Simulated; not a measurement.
**CH₅NSSi: single points with varied inputs**

Aim: run CH₅NSSi under a spread of inputs, and see what each costs and gives.

Computed with an electronic-structure code, Gaussian basis. Level: the settings change from run to run.

### 1 The geometry

The structure was relaxed beforehand with PBE0-D4 in a triple-zeta def2 set.

SMILES `N[SiH]1CS1`, 9 atoms, charge 0, spin multiplicity 1.

Atoms are counted from 1 here; the program's logs count them from 0.

Bond lengths: N1–Si2 1.699 Å, N1–H5 1.007 Å, N1–H6 1.007 Å, Si2–C3 1.828 Å, Si2–S4 2.089 Å, Si2–H7 1.476 Å, C3–S4 1.883 Å, C3–H8 1.087 Å, C3–H9 1.086 Å. Angles: Si2–N1–H5 119.8°, Si2–N1–H6 121.6°, H5–N1–H6 112.0°, N1–Si2–C3 121.7°, N1–Si2–S4 123.8°, N1–Si2–H7 107.9°, C3–Si2–S4 57.0°, C3–Si2–H7 120.3°, S4–Si2–H7 118.7°, Si2–C3–S4 68.5°, Si2–C3–H8 120.1°, Si2–C3–H9 121.4°, S4–C3–H8 112.5°, S4–C3–H9 112.7°, H8–C3–H9 112.8°, Si2–S4–C3 54.5°.

Geometry (Å):

```mol
CH5NSSi
  3D, bonds by distance, orders not assigned

  9  9  0  0  0  0  0  0  0  0999 V2000
   -0.5228    1.2903   -0.8961 N   0  0
    0.3269   -0.1167   -0.4668 Si  0  0
    0.3031   -0.7690    1.2412 C   0  0
   -0.5938   -1.9194    0.0499 S   0  0
   -0.3586    1.7209   -1.7909 H   0  0
   -1.4539    1.4682   -0.5566 H   0  0
    1.5692   -0.1588   -1.2634 H   0  0
   -0.3641   -0.3348    1.9809 H   0  0
    1.1825   -1.2270    1.6847 H   0  0
  1  2  8  0
  2  3  8  0
  3  4  8  0
  1  5  8  0
  1  6  8  0
  2  7  8  0
  3  8  8  0
  3  9  8  0
  2  4  8  0
M  END
```

### 2 PBE0-DH/ANO-RCC-VTZP

This run has charge +1, multiplicity 2, high accuracy.

in.yaml

```yaml
crystal:
  periodic: [false, false, false]
  atoms:
    - {symbol: N, position_ang: [-0.522809, 1.290251, -0.896082]}
    - {symbol: Si, position_ang: [0.326902, -0.116734, -0.466826]}
    - {symbol: C, position_ang: [0.303146, -0.768995, 1.241194]}
    - {symbol: S, position_ang: [-0.593786, -1.919359, 0.049887]}
    - {symbol: H, position_ang: [-0.358629, 1.720931, -1.790904]}
    - {symbol: H, position_ang: [-1.453888, 1.468190, -0.556568]}
    - {symbol: H, position_ang: [1.569204, -0.158842, -1.263427]}
    - {symbol: H, position_ang: [-0.364089, -0.334798, 1.980881]}
    - {symbol: H, position_ang: [1.182451, -1.227044, 1.684746]}
basis:
  gaussian: {orbitals: ANO-RCC-VTZP}
total_charge: 1
magnetization: {spin_polarized: true, initial_magnetization: 1}
hamiltonian: {xc: {name: PBE0-DH}}
accuracy: high
output: {forces: true}
```

Started as:

```
> dft run in.yaml --threads 2 --pin off --events-out ev --progress --plain --max-ram 4352MiB
```

The program printed:

```text
Functional definition: PBE0-DH
  name "PBE0-DH"
  cite "Brémond & Adamo, J. Chem. Phys. 135, 024106 (2011) doi:10.1063/1.3604569"
  cite "Perdew, Burke & Ernzerhof, Phys. Rev. Lett. 77, 3865 (1996) doi:10.1103/PhysRevLett.77.3865"
  parameter a = 1/2
  parameter c = 1/8
  exchange = (1 - a)*pbe_x + a*exact_x
  correlation = (1 - c)*pbe_c + c*(mp2_os + mp2_ss)
3732 factors; integrals over basis functions are off by at most 3.4e-9 eV
mean field evaluation 1: about -21336.6233 eV, gradient 5.5e1 eV
mean field evaluation 2: about -21336.7129 eV, gradient 5.5e1 eV
mean field evaluation 4: about -21347.2153 eV, gradient 1.8e1 eV
mean field evaluation 8: about -21349.1349 eV, gradient 6.7e-1 eV
mean field evaluation 16: about -21349.1490 eV, gradient 3.8e-2 eV
mean field evaluation 32: about -21349.1492 eV, gradient 7.7e-6 eV
mean field -21349.14920311 eV, -784.5667622414 hartree, gradient 9.3e-8 eV, S^2 0.758755; 4 other end points of the search recorded, 0 dependent functions left out
12 core orbitals not correlated: weight in the atoms' cores, before any rotation towards them, 1.000 or more for the frozen orbitals, at most 0.000 for the correlated occupied ones
reference -21349.14920592 eV, -784.5667623444 hartree; 12, 11 occupied and 174, 175 virtual orbitals, 3732 factors
second order -21.55615480 eV of doubles, -0.00000000 eV of singles
the calculation of the forces begins
mean field evaluation 64: about -21349.0737 eV, gradient 2.6e-1 eV
Total energy: -21351.84372527 eV, -784.6657841041 hartree
Relativity: scalar
Atom 0 at    -0.522809     1.290251    -0.896082 Å, force    -0.166930    -1.107268     0.425453 eV/Å
Atom 1 at     0.326902    -0.116734    -0.466826 Å, force     1.606815     2.914103    -0.826640 eV/Å
Atom 2 at     0.303146    -0.768995     1.241194 Å, force    -0.529241     0.189899    -0.697761 eV/Å
Atom 3 at    -0.593786    -1.919359     0.049887 Å, force    -0.668044    -1.201483     1.031542 eV/Å
Atom 4 at    -0.358629     1.720931    -1.790904 Å, force     0.006846    -0.053233    -0.035283 eV/Å
Atom 5 at    -1.453888     1.468190    -0.556568 Å, force     0.058827     0.207955    -0.002161 eV/Å
Atom 6 at     1.569204    -0.158842    -1.263427 Å, force    -0.212461    -0.412664     0.163247 eV/Å
Atom 7 at    -0.364089    -0.334798     1.980881 Å, force    -0.159494    -0.424850     0.104862 eV/Å
Atom 8 at     1.182451    -1.227044     1.684746 Å, force     0.063682    -0.112459    -0.163259 eV/Å
Dipole moment:    -0.048120     0.028892     0.031425 e Å
```

Run time: 7.9 min. Hardware: 2 threads of Arm Neoverse V1, shared host; peak memory 1.7 GiB.

Largest force 3.429 eV/Å, ⟨S²⟩ 0.759.

### 3 SVWN5/cc-pVDZ

Set apart from the defaults: relativity set to scalar.

in.yaml: that of step 2 with these lines changed.

```diff
@@ -13,7 +13,4 @@
 basis:
-  gaussian: {orbitals: ANO-RCC-VTZP}
-total_charge: 1
-magnetization: {spin_polarized: true, initial_magnetization: 1}
-hamiltonian: {xc: {name: PBE0-DH}}
-accuracy: high
+  gaussian: {orbitals: cc-pVDZ}
+hamiltonian: {xc: {name: SVWN5}, pseudopotentials: {relativity: scalar}}
 output: {forces: true}
```

Launched as before.

The program printed:

```text
Functional definition: SVWN5
  name "SVWN5"
  cite "Dirac, Proc. Camb. Phil. Soc. 26, 376 (1930) doi:10.1017/S0305004100016108"
  cite "Slater, Phys. Rev. 81, 385 (1951) doi:10.1103/PhysRev.81.385"
  cite "Vosko, Wilk & Nusair, Can. J. Phys. 58, 1200 (1980) doi:10.1139/p80-159"
  exchange = slater_x
  correlation = vwn5_c
1157 factors; their error is unknown
mean field evaluation 1: about -21259.2831 eV, gradient 7.8e1 eV
mean field evaluation 2: about -21214.8760 eV, gradient 1.4e2 eV
mean field evaluation 4: about -21272.1604 eV, gradient 1.4e1 eV
mean field evaluation 8: about -21272.7127 eV, gradient 1.3e-1 eV
mean field evaluation 16: about -21272.6796 eV, gradient 5.4e-4 eV
mean field -21272.67963663 eV, -781.7565575061 hartree, gradient 3.0e-5 eV, S^2 0.000000; 0 other end points of the search recorded, 0 dependent functions left out
the calculation of the forces begins
reference -21272.67966939 eV, -781.7565587100 hartree; 24, 24 occupied and 65, 65 virtual orbitals, 1157 factors
Total energy: -21272.67966939 eV, -781.7565587100 hartree
Relativity: scalar
Atom 0 at    -0.522809     1.290251    -0.896082 Å, force     0.330330     0.093904     0.316585 eV/Å
Atom 1 at     0.326902    -0.116734    -0.466826 Å, force     0.224123     0.152229    -0.046674 eV/Å
Atom 2 at     0.303146    -0.768995     1.241194 Å, force    -0.121740    -0.051906    -0.384328 eV/Å
Atom 3 at    -0.593786    -1.919359     0.049887 Å, force    -0.353077    -0.628922     0.050874 eV/Å
Atom 4 at    -0.358629     1.720931    -1.790904 Å, force     0.127947     0.282380    -0.731221 eV/Å
Atom 5 at    -1.453888     1.468190    -0.556568 Å, force    -0.743439     0.114012     0.291707 eV/Å
Atom 6 at     1.569204    -0.158842    -1.263427 Å, force     0.368268     0.000551    -0.225152 eV/Å
Atom 7 at    -0.364089    -0.334798     1.980881 Å, force    -0.428867     0.312711     0.461063 eV/Å
Atom 8 at     1.182451    -1.227044     1.684746 Å, force     0.596456    -0.274960     0.267146 eV/Å
Dipole moment:    -0.030892     0.530673    -0.134330 e Å
```

Wall time 1.1 s (2 threads of Arm Neoverse V1, shared host).

Largest force 0.807 eV/Å, dipole 2.63 D.

### 4 PBE0-DH/def2-mTZVP

Set apart from the defaults: multiplicity 3, relativity set to none.

in.yaml: that of step 3 with these lines changed.

```diff
@@ -13,4 +13,4 @@
 basis:
-  gaussian: {orbitals: cc-pVDZ}
-hamiltonian: {xc: {name: SVWN5}, pseudopotentials: {relativity: scalar}}
-output: {forces: true}
+  gaussian: {orbitals: def2-mTZVP}
+magnetization: {spin_polarized: true, initial_magnetization: 2}
+hamiltonian: {xc: {name: PBE0-DH}, pseudopotentials: {relativity: none}}
```

Same command.

The program printed:

```text
Functional definition: PBE0-DH
  name "PBE0-DH"
  cite "Brémond & Adamo, J. Chem. Phys. 135, 024106 (2011) doi:10.1063/1.3604569"
  cite "Perdew, Burke & Ernzerhof, Phys. Rev. Lett. 77, 3865 (1996) doi:10.1103/PhysRevLett.77.3865"
  parameter a = 1/2
  parameter c = 1/8
  exchange = (1 - a)*pbe_x + a*exact_x
  correlation = (1 - c)*pbe_c + c*(mp2_os + mp2_ss)
884 factors; integrals over basis functions are off by at most 1.0e-3 eV
mean field evaluation 1: about -21296.5966 eV, gradient 4.3e1 eV
mean field evaluation 2: about -21296.5962 eV, gradient 4.3e1 eV
mean field evaluation 4: about -21304.0342 eV, gradient 3.8e0 eV
mean field evaluation 8: about -21304.1411 eV, gradient 5.3e-1 eV
mean field evaluation 16: about -21304.1475 eV, gradient 3.9e-3 eV
mean field evaluation 32: about -21304.1475 eV, gradient 1.3e-5 eV
mean field -21304.14752904 eV, -782.9129812225 hartree, gradient 6.9e-6 eV, S^2 2.008915; 6 other end points of the search recorded, 0 dependent functions left out
12 core orbitals not correlated: weight in the atoms' cores, before any rotation towards them, 1.000 or more for the frozen orbitals, at most 0.000 for the correlated occupied ones
reference -21304.14755018 eV, -782.9129819993 hartree; 13, 11 occupied and 72, 74 virtual orbitals, 884 factors
second order -17.37820889 eV of doubles, -0.00000000 eV of singles
Total energy: -21306.31982629 eV, -782.9928116739 hartree
```

Wall time 7.5 s (2 threads of Arm Neoverse V1, shared host); peak memory 0.25 GiB.

⟨S²⟩ 2.009.

### 5 r2SCAN0/pcseg-2

Options: a grid of angular degree 23.

in.yaml: that of step 4 with these lines changed.

```diff
@@ -13,4 +13,3 @@
 basis:
-  gaussian: {orbitals: def2-mTZVP}
-magnetization: {spin_polarized: true, initial_magnetization: 2}
-hamiltonian: {xc: {name: PBE0-DH}, pseudopotentials: {relativity: none}}
+  gaussian: {orbitals: pcseg-2, final_grid: {core_spheres: 8, valence_spheres: 7, degree: 23}}
+hamiltonian: {xc: {name: r2SCAN0}}
```

The command is unchanged.

The program printed:

```text
Functional definition: r2SCAN0
  name "r2SCAN0"
  cite "Bursch, Neugebauer, Ehlert & Grimme, J. Chem. Phys. 156, 134105 (2022) doi:10.1063/5.0086040"
  cite "Furness, Kaplan, Ning, Perdew & Sun, J. Phys. Chem. Lett. 11, 8208 (2020) doi:10.1021/acs.jpclett.0c02405"
  cite "Furness, Kaplan, Ning, Perdew & Sun, J. Phys. Chem. Lett. 11, 9248 (2020) doi:10.1021/acs.jpclett.0c03077"
  parent r2scan
  parameter a = 0.25
  parameter k0 = 0.174
  parameter k1 = 0.065
  parameter a1 = 4.9479
  exchange = (1 - a)*r2scan_x(k0 = k0, k1 = k1, a1 = a1) + a*exact_x
  correlation = r2scan_c
1146 factors; their error is unknown
mean field evaluation 1: about -21311.2642 eV, gradient 6.9e1 eV
mean field evaluation 2: about -21302.8011 eV, gradient 8.6e1 eV
mean field evaluation 4: about -21320.7849 eV, gradient 3.7e0 eV
mean field evaluation 8: about -21320.8228 eV, gradient 5.9e-2 eV
mean field evaluation 16: about -21320.9082 eV, gradient 3.9e-5 eV
mean field -21320.90815792 eV, -783.5289229729 hartree, gradient 3.9e-5 eV, S^2 0.000000; 0 other end points of the search recorded, 0 dependent functions left out
reference -21320.90816931 eV, -783.5289233915 hartree; 24, 24 occupied and 174, 174 virtual orbitals, 1146 factors
Total energy: -21320.90816931 eV, -783.5289233915 hartree
```

Wall time 3.3 s (2 threads of Arm Neoverse V1, shared host); peak memory 0.32 GiB.

### 6 B2GP-PLYP/def2-SVPD

This run has multiplicity 3, atoms shaken by 0.15 Å.

in.yaml

```yaml
crystal:
  periodic: [false, false, false]
  atoms:
    - {symbol: N, position_ang: [-0.503639, 1.076096, -0.819655]}
    - {symbol: Si, position_ang: [0.356133, -0.060608, -0.025909]}
    - {symbol: C, position_ang: [0.257673, -0.639809, 1.116419]}
    - {symbol: S, position_ang: [-0.409134, -2.134451, -0.001977]}
    - {symbol: H, position_ang: [-0.262425, 1.896829, -1.645184]}
    - {symbol: H, position_ang: [-1.658671, 1.233193, -0.758135]}
    - {symbol: H, position_ang: [1.521669, -0.178203, -1.407566]}
    - {symbol: H, position_ang: [-0.252340, -0.396358, 2.195498]}
    - {symbol: H, position_ang: [1.224233, -1.435227, 1.683453]}
basis:
  gaussian: {orbitals: def2-SVPD}
magnetization: {spin_polarized: true, initial_magnetization: 2}
hamiltonian: {xc: {name: B2GP-PLYP}}
```

Launched as before.

The program printed:

```text
Functional definition: B2GP-PLYP
  name "B2GP-PLYP"
  cite "Karton, Tarnopolsky, Lamère, Schatz & Martin, J. Phys. Chem. A 112, 12868 (2008) doi:10.1021/jp801805p"
  cite "Becke, Phys. Rev. A 38, 3098 (1988) doi:10.1103/PhysRevA.38.3098"
  cite "Lee, Yang & Parr, Phys. Rev. B 37, 785 (1988) doi:10.1103/PhysRevB.37.785"
  parameter a = 0.65
  parameter c = 0.36
  exchange = (1 - a)*b88_x + a*exact_x
  correlation = (1 - c)*lyp_c + c*(mp2_os + mp2_ss)
1269 factors; integrals over basis functions are off by at most 1.2e-3 eV
mean field evaluation 1: about -21273.8364 eV, gradient 3.7e1 eV
mean field evaluation 2: about -21273.8462 eV, gradient 3.7e1 eV
mean field evaluation 4: about -21280.1441 eV, gradient 3.4e0 eV
mean field evaluation 8: about -21280.2538 eV, gradient 2.6e-1 eV
mean field evaluation 16: about -21280.2626 eV, gradient 1.6e-2 eV
mean field evaluation 32: about -21280.2627 eV, gradient 4.1e-5 eV
mean field -21280.26267704 eV, -782.0352291013 hartree, gradient 9.3e-6 eV, S^2 2.016652; 4 other end points of the search recorded, 0 dependent functions left out
12 core orbitals not correlated: weight in the atoms' cores, before any rotation towards them, 1.000 or more for the frozen orbitals, at most 0.000 for the correlated occupied ones
reference -21280.26280655 eV, -782.0352338605 hartree; 13, 11 occupied and 106, 108 virtual orbitals, 1269 factors
second order -18.27192332 eV of doubles, -0.00000000 eV of singles
Total energy: -21286.84069894 eV, -782.2769669474 hartree
```

Wall time 12 s (2 threads of Arm Neoverse V1, shared host); peak memory 0.39 GiB.

⟨S²⟩ 2.017.

[end of part 1 of 2]
